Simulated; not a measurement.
**Si: an energy map of one atom**

This session takes Si and sets out to map the energy of atom 1 (Si) over a plane.

Method: DFT LDA, scalar-relativistic, plane waves, PAW.

**1. The structure to begin with**

It takes space group P6_3/mmc (No. 194, hexagonal). The conventional cell has a = 2.666 Å, b = 2.666 Å, c = 4.506 Å, α = 90.00°, β = 90.00°, γ = 120.00°. Around Si (site symmetry -6m2) lie 12 Si at 2.67 to 2.73 Å.

Coordinates:

```cif
data_structure
_symmetry_space_group_name_H-M 'P 1'
_symmetry_Int_Tables_number 1
_cell_length_a 2.6656
_cell_length_b 2.6656
_cell_length_c 4.5063
_cell_angle_alpha 90.000
_cell_angle_beta 90.000
_cell_angle_gamma 120.000
_cell_volume 27.73
loop_
_atom_site_label
_atom_site_type_symbol
_atom_site_fract_x
_atom_site_fract_y
_atom_site_fract_z
_atom_site_occupancy
Si1 Si 0.33333 0.66667 0.25000 1
Si2 Si 0.66667 0.33333 0.75000 1
```

It goes back to an entry of the Materials Project, which need not be the stable form.

The cell is taken as given, not relaxed at this level.

**2. The reference cell**

The reference gives a free energy of -1216.4689 eV, pressure -0.33 GPa, largest force 0.000 eV/Å and gap on the mesh none (metal). It was computed beforehand with the settings of the runs below.

**3. Setting up an energy map of one atom**

Atom 1 (Si) is moved by p along (1.000, 0.000, 0.000) and q along (0.000, 1.000, 0.000) (Å), all else fixed; its images in the other cells move with it. Points alike by symmetry are run once.

**4. p = -0.450, q = -0.450**

Contents of input.yaml:

```yaml
crystal:
  lattice:
    - [2.6655775094, 0.0, 0.0]
    - [-1.3327887547, 2.3084578389, 0.0]
    - [0.0, 0.0, 4.50626927]
  atoms:
    - { symbol: Si, position: [0.0670467149, 0.4717313326, 0.25] }
    - { symbol: Si, position: [0.6666666667, 0.3333333333, 0.75] }
basis:
  ecutwfc: 420
kpoints:
  mp_grid: { grid: [24, 24, 10] }
hamiltonian:
  xc: lda
scf:
  occupations: { method: gaussian, width: 0.15 }
output:
  forces: true
  stress: true
  eigenvalues: true
```

Run with:

```sh
$ dft run input.yaml --threads 1 --pin off --max-ram 2560MiB --backend cpu --events-out ev --progress --plain --runs-dir out
```

The program printed, cut to the lines that bear on the results:

```text
Warning: RAYON_NUM_THREADS=1 ignored (pool sized by the plan → 1); use --threads N
[...]
Pseudopotentials: kind: paw
Pseudopotential: Si, paw, valence charge 4, recommended cutoff 420 eV (normal), Si.paw
Functional definition: SPW92
[...]
Crystal: 2 atoms, lattice volume = 27.729 Å³
Basis set: ecut = 420 eV, 549 PW (Γ)
Bands: 8, of which v1, the nominal top of the filled ones, is band 4 counted from 1 (3 counted from 0)
Symmetry: 4 space group operations
Space group: P21/m (ITA 11), of the structure as read, at distance tolerance 3.0e-5 Å
k-points: 1740 of 5760
[...]
SCF iter   1: F=—  HF=-1216.581877 eV  |F-HF|=—  |Δ(HF+E_count)|=         —  Δρ=4.58e-3  dr2=4.76e-3  ethr=1.77e-3  ⟨swp⟩=5.0  Hψ=104976  notcnv=0
[...]
SCF iter   6: F=-1216.579717 eV  HF=-1216.579717 eV  |F-HF|=6.82e-12  |Δ(HF+E_count)|=   1.51e-9  Δρ=3.26e-7  dr2=2.08e-11  ethr=7.09e-11  ⟨swp⟩=1.8  Hψ=48817  notcnv=0
[...]
SCF converged after 6 iterations
Free energy (F): -1216.579717 eV
[...]
E sigma→0 (E₀):  -1216.575765 eV
Entropy (-TS):   -0.007904 eV (-3.952 meV/atom)
Fermi energy:    11.018128 eV
[...]
--- Forces (eV/Å), atoms counted from 1 ---
  atom   1  Si    -0.24552315    -0.08838487     0.00000000
  atom   2  Si     0.24552315     0.08838487     0.00000000
[...]
--- Stress (GPa, compression-positive) ---
        0.121904       0.098365       0.000000
        0.098365       0.064807       0.000000
        0.000000       0.000000       7.797182
  P = ⅓ Tr σ = 2.6613 GPa (26.613 kbar)
--- Band table (eV; the first three rows and the last of 1740) ---
  k-point 0: bands = ["-3.7177", "2.8803", "3.6960", "19.3840", "20.3633", "21.0634", "21.5204", "22.0718"]
[...]
```

Wall time 50 s (1 thread of Intel Xeon at 2.50GHz (Skylake/Cascade Lake), shared host); peak memory 0.7 GiB.

**5. At p = -0.450, q = 0.000**

Edit input.yaml of step 4 so:

```diff
@@ -6,3 +6,3 @@
   atoms:
-    - { symbol: Si, position: [0.0670467149, 0.4717313326, 0.25] }
+    - { symbol: Si, position: [0.1645143819, 0.6666666667, 0.25] }
     - { symbol: Si, position: [0.6666666667, 0.3333333333, 0.75] }
```

Run with:

```sh
$ dft run input.yaml --threads 1 --pin off --max-ram 2560MiB --backend cpu --events-out ev --progress --plain --runs-dir out
```

The program printed, cut to the lines that bear on the results:

```text
[...]
SCF converged after 6 iterations
Free energy (F): -1216.518803 eV
[...]
E sigma→0 (E₀):  -1216.514704 eV
Entropy (-TS):   -0.008198 eV (-4.099 meV/atom)
Fermi energy:    11.058163 eV
[...]
--- Forces (eV/Å), atoms counted from 1 ---
  atom   1  Si    -0.18548473    -0.13921411     0.00000000
  atom   2  Si     0.18548473     0.13921411     0.00000000
[...]
--- Stress (GPa, compression-positive) ---
       -0.298532      -0.162405       0.000000
       -0.162405      -0.400726       0.000000
        0.000000       0.000000       3.154237
  P = ⅓ Tr σ = 0.8183 GPa (8.183 kbar)
--- Band table (eV; the first three rows and the last of 1740) ---
  k-point 0: bands = ["-3.7024", "2.8831", "3.7534", "19.5533", "20.7210", "20.7337", "21.9385", "22.1997"]
[...]
```

Wall time 50 s (1 thread of Intel Xeon at 2.50GHz (Skylake/Cascade Lake), shared host); peak memory 0.71 GiB.

**6. Point p = -0.450, q = 0.450**

Edit input.yaml of step 5 so:

```diff
@@ -6,3 +6,3 @@
   atoms:
-    - { symbol: Si, position: [0.1645143819, 0.6666666667, 0.25] }
+    - { symbol: Si, position: [0.261982049, 0.8616020007, 0.25] }
     - { symbol: Si, position: [0.6666666667, 0.3333333333, 0.75] }
```

Run with:

```sh
$ dft run input.yaml --threads 1 --pin off --max-ram 2560MiB --backend cpu --events-out ev --progress --plain --runs-dir out
```

The program printed, cut to the lines that bear on the results:

```text
[...]
SCF converged after 6 iterations
Free energy (F): -1216.521524 eV
[...]
E sigma→0 (E₀):  -1216.517294 eV
Entropy (-TS):   -0.008459 eV (-4.230 meV/atom)
Fermi energy:    11.038649 eV
[...]
--- Forces (eV/Å), atoms counted from 1 ---
  atom   1  Si     0.05756568     0.17766684     0.00000000
  atom   2  Si    -0.05756568    -0.17766684     0.00000000
[...]
--- Stress (GPa, compression-positive) ---
       -0.335921      -0.202651       0.000000
       -0.202651      -0.578657       0.000000
        0.000000       0.000000       3.798925
  P = ⅓ Tr σ = 0.9614 GPa (9.614 kbar)
--- Band table (eV; the first three rows and the last of 1740) ---
  k-point 0: bands = ["-3.7055", "2.8813", "3.7462", "19.4741", "20.7417", "20.8527", "21.9669", "22.2662"]
[...]
```

Run time: 49 s. Hardware: 1 thread of Intel Xeon at 2.50GHz (Skylake/Cascade Lake), shared host; peak memory 0.71 GiB.

**7. At p = 0.000, q = -0.450**

Edit input.yaml of step 6 so:

```diff
@@ -6,3 +6,3 @@
   atoms:
-    - { symbol: Si, position: [0.261982049, 0.8616020007, 0.25] }
+    - { symbol: Si, position: [0.2358656663, 0.4717313326, 0.25] }
     - { symbol: Si, position: [0.6666666667, 0.3333333333, 0.75] }
```

Run with:

```sh
$ dft run input.yaml --threads 1 --pin off --max-ram 2560MiB --backend cpu --events-out ev --progress --plain --runs-dir out
```

The program printed, cut to the lines that bear on the results:

```text
Warning: RAYON_NUM_THREADS=1 ignored (pool sized by the plan → 1); use --threads N
[...]
[... 3 set-up lines as earlier in the session ...]
[...]
Crystal: 2 atoms, lattice volume = 27.729 Å³
Basis set: ecut = 420 eV, 549 PW (Γ)
Bands: 8, of which v1, the nominal top of the filled ones, is band 4 counted from 1 (3 counted from 0)
Symmetry: 8 space group operations
Space group: Cmcm (ITA 63), of the structure as read, at distance tolerance 3.0e-5 Å
k-points: 942 of 5760
[...]
SCF iter   1: F=—  HF=-1216.498417 eV  |F-HF|=—  |Δ(HF+E_count)|=         —  Δρ=4.21e-3  dr2=3.65e-3  ethr=1.77e-3  ⟨swp⟩=5.0  Hψ=56227  notcnv=0
[...]
SCF iter   6: F=-1216.496839 eV  HF=-1216.496839 eV  |F-HF|=2.73e-12  |Δ(HF+E_count)|=  5.28e-11  Δρ=2.08e-7  dr2=7.76e-12  ethr=1.70e-11  ⟨swp⟩=1.9  Hψ=26470  notcnv=0
[...]
SCF converged after 6 iterations
Free energy (F): -1216.496839 eV
[...]
E sigma→0 (E₀):  -1216.492615 eV
Entropy (-TS):   -0.008448 eV (-4.224 meV/atom)
Fermi energy:    11.061891 eV
[...]
--- Forces (eV/Å), atoms counted from 1 ---
  atom   1  Si     0.00000000    -0.06810138     0.00000000
  atom   2  Si     0.00000000     0.06810138     0.00000000
[...]
--- Stress (GPa, compression-positive) ---
       -0.972751       0.000000       0.000000
        0.000000      -0.407799       0.000000
        0.000000       0.000000       2.294043
  P = ⅓ Tr σ = 0.3045 GPa (3.045 kbar)
--- Band table (eV; the first three rows and the last of 942) ---
  k-point 0: bands = ["-3.6997", "2.8833", "3.7660", "19.5837", "20.6591", "20.9037", "21.9114", "21.9862"]
[...]
```

Run time: 26 s. Hardware: 1 thread of Intel Xeon at 2.50GHz (Skylake/Cascade Lake), shared host; peak memory 0.51 GiB.

**8. Point p = 0.000, q = 0.450**

Edit input.yaml of step 7 so:

```diff
@@ -6,3 +6,3 @@
   atoms:
-    - { symbol: Si, position: [0.2358656663, 0.4717313326, 0.25] }
+    - { symbol: Si, position: [0.4308010004, 0.8616020007, 0.25] }
     - { symbol: Si, position: [0.6666666667, 0.3333333333, 0.75] }
```

Run with:

```sh
$ dft run input.yaml --threads 1 --pin off --max-ram 2560MiB --backend cpu --events-out ev --progress --plain --runs-dir out
```

The program printed, cut to the lines that bear on the results:

```text
[...]
SCF converged after 6 iterations
Free energy (F): -1216.538422 eV
[...]
E sigma→0 (E₀):  -1216.534443 eV
Entropy (-TS):   -0.007957 eV (-3.979 meV/atom)
Fermi energy:    11.054967 eV
[...]
--- Forces (eV/Å), atoms counted from 1 ---
  atom   1  Si     0.00000000     0.27584895     0.00000000
  atom   2  Si     0.00000000    -0.27584895     0.00000000
[...]
--- Stress (GPa, compression-positive) ---
       -0.109260       0.000000       0.000000
        0.000000      -0.128311       0.000000
        0.000000       0.000000       4.046994
  P = ⅓ Tr σ = 1.2698 GPa (12.698 kbar)
--- Band table (eV; the first three rows and the last of 942) ---
  k-point 0: bands = ["-3.7054", "2.8828", "3.7401", "19.5249", "20.5997", "20.7796", "21.9654", "22.2170"]
[...]
```

Run time: 26 s. Hardware: 1 thread of Intel Xeon at 2.50GHz (Skylake/Cascade Lake), shared host; peak memory 0.51 GiB.

**9. Point p = -0.450, q = -0.225**

Edit input.yaml of step 8 so:

```diff
@@ -6,3 +6,3 @@
   atoms:
-    - { symbol: Si, position: [0.4308010004, 0.8616020007, 0.25] }
+    - { symbol: Si, position: [0.1157805484, 0.5691989996, 0.25] }
     - { symbol: Si, position: [0.6666666667, 0.3333333333, 0.75] }
```

Run with:

```sh
$ dft run input.yaml --threads 1 --pin off --max-ram 2560MiB --backend cpu --events-out ev --progress --plain --runs-dir out
```

The program printed, cut to the lines that bear on the results:

```text
Warning: RAYON_NUM_THREADS=1 ignored (pool sized by the plan → 1); use --threads N
[...]
[... 3 set-up lines as earlier in the session ...]
[...]
Crystal: 2 atoms, lattice volume = 27.729 Å³
Basis set: ecut = 420 eV, 549 PW (Γ)
Bands: 8, of which v1, the nominal top of the filled ones, is band 4 counted from 1 (3 counted from 0)
[... 2 set-up lines as earlier in the session ...]
k-points: 1740 of 5760
[...]
SCF iter   1: F=—  HF=-1216.554818 eV  |F-HF|=—  |Δ(HF+E_count)|=         —  Δρ=4.55e-3  dr2=4.52e-3  ethr=1.77e-3  ⟨swp⟩=5.0  Hψ=105040  notcnv=0
[...]
SCF iter   6: F=-1216.552857 eV  HF=-1216.552857 eV  |F-HF|=1.00e-11  |Δ(HF+E_count)|=   1.24e-9  Δρ=3.47e-7  dr2=2.54e-11  ethr=6.38e-11  ⟨swp⟩=1.8  Hψ=49196  notcnv=0
[...]
SCF converged after 6 iterations
Free energy (F): -1216.552857 eV
[...]
E sigma→0 (E₀):  -1216.548939 eV
Entropy (-TS):   -0.007835 eV (-3.917 meV/atom)
Fermi energy:    11.043266 eV
[...]
--- Forces (eV/Å), atoms counted from 1 ---
  atom   1  Si    -0.23827212    -0.14621380     0.00000000
  atom   2  Si     0.23827212     0.14621380     0.00000000
[...]
--- Stress (GPa, compression-positive) ---
       -0.003038       0.018565       0.000000
        0.018565      -0.065842       0.000000
        0.000000       0.000000       5.158215
  P = ⅓ Tr σ = 1.6964 GPa (16.964 kbar)
--- Band table (eV; the first three rows and the last of 1740) ---
  k-point 0: bands = ["-3.7091", "2.8820", "3.7267", "19.4770", "20.5144", "20.8710", "21.9825", "21.9972"]
[...]
```

Run time: 50 s. Hardware: 1 thread of Intel Xeon at 2.50GHz (Skylake/Cascade Lake), shared host; peak memory 0.71 GiB.

**10. At p = -0.450, q = 0.225**

Edit input.yaml of step 9 so:

```diff
@@ -6,3 +6,3 @@
   atoms:
-    - { symbol: Si, position: [0.1157805484, 0.5691989996, 0.25] }
+    - { symbol: Si, position: [0.2132482155, 0.7641343337, 0.25] }
     - { symbol: Si, position: [0.6666666667, 0.3333333333, 0.75] }
```

Run with:

```sh
$ dft run input.yaml --threads 1 --pin off --max-ram 2560MiB --backend cpu --events-out ev --progress --plain --runs-dir out
```

The program printed, cut to the lines that bear on the results:

```text
[...]
SCF converged after 6 iterations
Free energy (F): -1216.500700 eV
[...]
E sigma→0 (E₀):  -1216.496463 eV
Entropy (-TS):   -0.008475 eV (-4.237 meV/atom)
Fermi energy:    11.055127 eV
[...]
--- Forces (eV/Å), atoms counted from 1 ---
  atom   1  Si    -0.06913624    -0.00063579     0.00000000
  atom   2  Si     0.06913624     0.00063579     0.00000000
[...]
--- Stress (GPa, compression-positive) ---
       -0.520192      -0.262321       0.000000
       -0.262321      -0.811129       0.000000
        0.000000       0.000000       2.579475
  P = ⅓ Tr σ = 0.4161 GPa (4.161 kbar)
--- Band table (eV; the first three rows and the last of 1740) ---
  k-point 0: bands = ["-3.7010", "2.8827", "3.7622", "19.5507", "20.7126", "20.8787", "21.9235", "22.0392"]
[...]
```

It took 52 s on 1 thread of Intel Xeon at 2.50GHz (Skylake/Cascade Lake), shared host; peak memory 0.71 GiB.

**11. p = -0.225, q = -0.450**

Edit input.yaml of step 10 so:

```diff
@@ -6,3 +6,3 @@
   atoms:
-    - { symbol: Si, position: [0.2132482155, 0.7641343337, 0.25] }
+    - { symbol: Si, position: [0.1514561906, 0.4717313326, 0.25] }
     - { symbol: Si, position: [0.6666666667, 0.3333333333, 0.75] }
@@ -20 +20,5 @@
   eigenvalues: true
+  write_density: true
+  write_potential: true
+  elf: true
+  volumetric_format: npy
```

Run with:

```sh
$ dft run input.yaml --threads 1 --pin off --max-ram 2560MiB --backend cpu --events-out ev --progress --plain --runs-dir out
```

The program printed, cut to the lines that bear on the results:

```text
Warning: RAYON_NUM_THREADS=1 ignored (pool sized by the plan → 1); use --threads N
[...]
[... 3 set-up lines as earlier in the session ...]
[...]
Crystal: 2 atoms, lattice volume = 27.729 Å³
Basis set: ecut = 420 eV, 549 PW (Γ)
Bands: 8, of which v1, the nominal top of the filled ones, is band 4 counted from 1 (3 counted from 0)
[... 2 set-up lines as earlier in the session ...]
k-points: 1740 of 5760
[...]
SCF iter   1: F=—  HF=-1216.525740 eV  |F-HF|=—  |Δ(HF+E_count)|=         —  Δρ=4.36e-3  dr2=4.08e-3  ethr=1.77e-3  ⟨swp⟩=5.0  Hψ=104250  notcnv=0
[...]
SCF iter   6: F=-1216.523949 eV  HF=-1216.523949 eV  |F-HF|=6.82e-12  |Δ(HF+E_count)|=  4.26e-10  Δρ=2.94e-7  dr2=1.78e-11  ethr=3.44e-11  ⟨swp⟩=4.9  Hψ=69770  notcnv=0
[...]
SCF converged after 6 iterations
Free energy (F): -1216.523949 eV
[...]
E sigma→0 (E₀):  -1216.519824 eV
Entropy (-TS):   -0.008249 eV (-4.125 meV/atom)
Fermi energy:    11.050628 eV
[...]
--- Forces (eV/Å), atoms counted from 1 ---
  atom   1  Si    -0.21840599    -0.07933239     0.00000000
  atom   2  Si     0.21840599     0.07933239     0.00000000
[...]
--- Stress (GPa, compression-positive) ---
       -0.513759      -0.018576       0.000000
       -0.018576      -0.155001       0.000000
        0.000000       0.000000       3.588448
  P = ⅓ Tr σ = 0.9732 GPa (9.732 kbar)
--- Band table (eV; the first three rows and the last of 1740) ---
  k-point 0: bands = ["-3.7040", "2.8825", "3.7482", "19.5190", "20.7058", "20.7798", "21.9537", "22.2565"]
[...]
```

Run time: 66 s. Hardware: 1 thread of Intel Xeon at 2.50GHz (Skylake/Cascade Lake), shared host; peak memory 0.69 GiB.

Density in a lattice plane of the grid's cell (edges 2.67 and 4.51 Å, at 0.333 of the third edge), which holds Si.

Values in e/Å³, 12 rows by 8 columns:
```
0.33 0.26 0.26 0.31 0.37 0.41 0.44 0.42
0.36 0.29 0.30 0.38 0.34 0.22 0.26 0.38
0.37 0.31 0.33 0.39 0.26 0.08 0.12 0.31
0.36 0.29 0.30 0.37 0.34 0.22 0.26 0.38
0.33 0.26 0.26 0.31 0.37 0.40 0.43 0.41
0.35 0.31 0.27 0.26 0.28 0.32 0.36 0.38
0.42 0.39 0.35 0.29 0.25 0.26 0.32 0.40
0.33 0.30 0.36 0.36 0.28 0.27 0.34 0.40
0.21 0.18 0.32 0.39 0.31 0.29 0.35 0.36
0.32 0.29 0.36 0.36 0.28 0.27 0.34 0.40
0.43 0.40 0.35 0.29 0.25 0.26 0.32 0.40
0.35 0.30 0.27 0.26 0.28 0.32 0.36 0.37
```
Columns run along the first of these edges and rows up along the second, over one cell in 8 and 12 even steps from the bottom left corner. Atoms in the plane (fractional): Si at (0.67, 0.75).

ELF in the same plane.

Values, 12 rows by 8 columns:
```
0.63 0.46 0.44 0.58 0.66 0.67 0.74 0.75
0.61 0.49 0.54 0.65 0.49 0.37 0.40 0.55
0.59 0.52 0.60 0.65 0.40 0.54 0.40 0.39
0.61 0.49 0.54 0.65 0.49 0.39 0.42 0.55
0.63 0.46 0.45 0.57 0.65 0.66 0.72 0.74
0.70 0.59 0.50 0.47 0.52 0.62 0.71 0.74
0.73 0.67 0.63 0.54 0.43 0.46 0.61 0.73
0.45 0.43 0.55 0.64 0.49 0.44 0.58 0.59
0.32 0.38 0.49 0.65 0.54 0.47 0.56 0.46
0.45 0.42 0.55 0.64 0.49 0.44 0.58 0.59
0.74 0.68 0.64 0.55 0.42 0.45 0.61 0.74
0.70 0.59 0.50 0.47 0.52 0.63 0.71 0.74
```
Columns run along the first of these edges and rows up along the second, over one cell in 8 and 12 even steps from the bottom left corner. Atoms in the plane (fractional): Si at (0.67, 0.75).

Both are smooth fields of the valence electrons: close to the nuclei they are not physical.

Outside the cores ELF peaks at 0.79 on the Si–Si line, 0.9 Å from Si.

**12. p = -0.225, q = 0.000**

Edit input.yaml of step 11 so:

```diff
@@ -6,3 +6,3 @@
   atoms:
-    - { symbol: Si, position: [0.1514561906, 0.4717313326, 0.25] }
+    - { symbol: Si, position: [0.2489238576, 0.6666666667, 0.25] }
     - { symbol: Si, position: [0.6666666667, 0.3333333333, 0.75] }
@@ -20,5 +20 @@
   eigenvalues: true
-  write_density: true
-  write_potential: true
-  elf: true
-  volumetric_format: npy
```

Run with:

```sh
$ dft run input.yaml --threads 1 --pin off --max-ram 2560MiB --backend cpu --events-out ev --progress --plain --runs-dir out
```

The program printed, cut to the lines that bear on the results:

```text
[...]
SCF converged after 6 iterations
Free energy (F): -1216.482875 eV
[...]
E sigma→0 (E₀):  -1216.478562 eV
Entropy (-TS):   -0.008626 eV (-4.313 meV/atom)
Fermi energy:    11.092939 eV
[...]
--- Forces (eV/Å), atoms counted from 1 ---
  atom   1  Si    -0.11943315    -0.04603145     0.00000000
  atom   2  Si     0.11943315     0.04603145     0.00000000
[...]
--- Stress (GPa, compression-positive) ---
       -0.665353      -0.085100       0.000000
       -0.085100      -0.686977       0.000000
        0.000000       0.000000       1.183986
  P = ⅓ Tr σ = -0.0561 GPa (-0.561 kbar)
--- Band table (eV; the first three rows and the last of 1740) ---
  k-point 0: bands = ["-3.6944", "2.8862", "3.7805", "19.7723", "20.3882", "21.0223", "21.7636", "21.8647"]
[...]
```

Wall time 50 s (1 thread of Intel Xeon at 2.50GHz (Skylake/Cascade Lake), shared host); peak memory 0.71 GiB.

**13. At p = -0.225, q = 0.450**

Edit input.yaml of step 12 so:

```diff
@@ -6,3 +6,3 @@
   atoms:
-    - { symbol: Si, position: [0.2489238576, 0.6666666667, 0.25] }
+    - { symbol: Si, position: [0.3463915247, 0.8616020007, 0.25] }
     - { symbol: Si, position: [0.6666666667, 0.3333333333, 0.75] }
@@ -20 +20,5 @@
   eigenvalues: true
+  write_density: true
+  write_potential: true
+  elf: true
+  volumetric_format: npy
```

Run with:

```sh
$ dft run input.yaml --threads 1 --pin off --max-ram 2560MiB --backend cpu --events-out ev --progress --plain --runs-dir out
```

The program printed, cut to the lines that bear on the results:

```text
[...]
SCF converged after 6 iterations
Free energy (F): -1216.533418 eV
[...]
E sigma→0 (E₀):  -1216.529352 eV
Entropy (-TS):   -0.008132 eV (-4.066 meV/atom)
Fermi energy:    11.048549 eV
[...]
--- Forces (eV/Å), atoms counted from 1 ---
  atom   1  Si     0.04213359     0.25282549     0.00000000
  atom   2  Si    -0.04213359    -0.25282549     0.00000000
[...]
--- Stress (GPa, compression-positive) ---
       -0.151400      -0.108280       0.000000
       -0.108280      -0.289539       0.000000
        0.000000       0.000000       4.058351
  P = ⅓ Tr σ = 1.2058 GPa (12.058 kbar)
--- Band table (eV; the first three rows and the last of 1740) ---
  k-point 0: bands = ["-3.7055", "2.8824", "3.7417", "19.5056", "20.6417", "20.8086", "21.9670", "22.2401"]
[...]
```

Wall time 67 s (1 thread of Intel Xeon at 2.50GHz (Skylake/Cascade Lake), shared host); peak memory 0.69 GiB.

Density in a lattice plane of the grid's cell (edges 2.67 and 4.51 Å, at 0.333 of the third edge), which holds Si.

Ten even steps from '0' (0.06 e/Å³) to '9' (0.40 e/Å³):
```
43334568999876
64445689999997
76556898766799
97678996312479
98778995100379
97678996311479
76556898766799
64445689999997
43334568999876
33233456788764
33333456666654
44444556666554
55555666666665
66666777777666
66677777777766
66666677777666
55555666666665
44444556666554
33333456666654
33223456787764
```
Columns run along the first of these edges and rows up along the second, over one cell in 14 and 20 even steps from the bottom left corner. Atoms in the plane (fractional): Si at (0.67, 0.75).

ELF in the same plane.

Ten even steps from '0' (0.18) to '9' (0.74):
```
31012468999975
54234688888887
86557876444568
98778974344358
99889963366348
98778974243358
86557876444468
54234688888887
31012468999875
10001357888753
11001245676542
22223345555443
44555555555544
66677666555556
67777766555566
66667666555555
44455555555544
22223345555443
11001245676542
10001257888753
```
Columns run along the first of these edges and rows up along the second, over one cell in 14 and 20 even steps from the bottom left corner. Atoms in the plane (fractional): Si at (0.67, 0.75).

Both are smooth fields of the valence electrons: close to the nuclei they are not physical.

The highest ELF values outside the cores: 0.80 on the Si–Si line, 1.0 Å from Si.

(Part 1 of 2 ends here.)
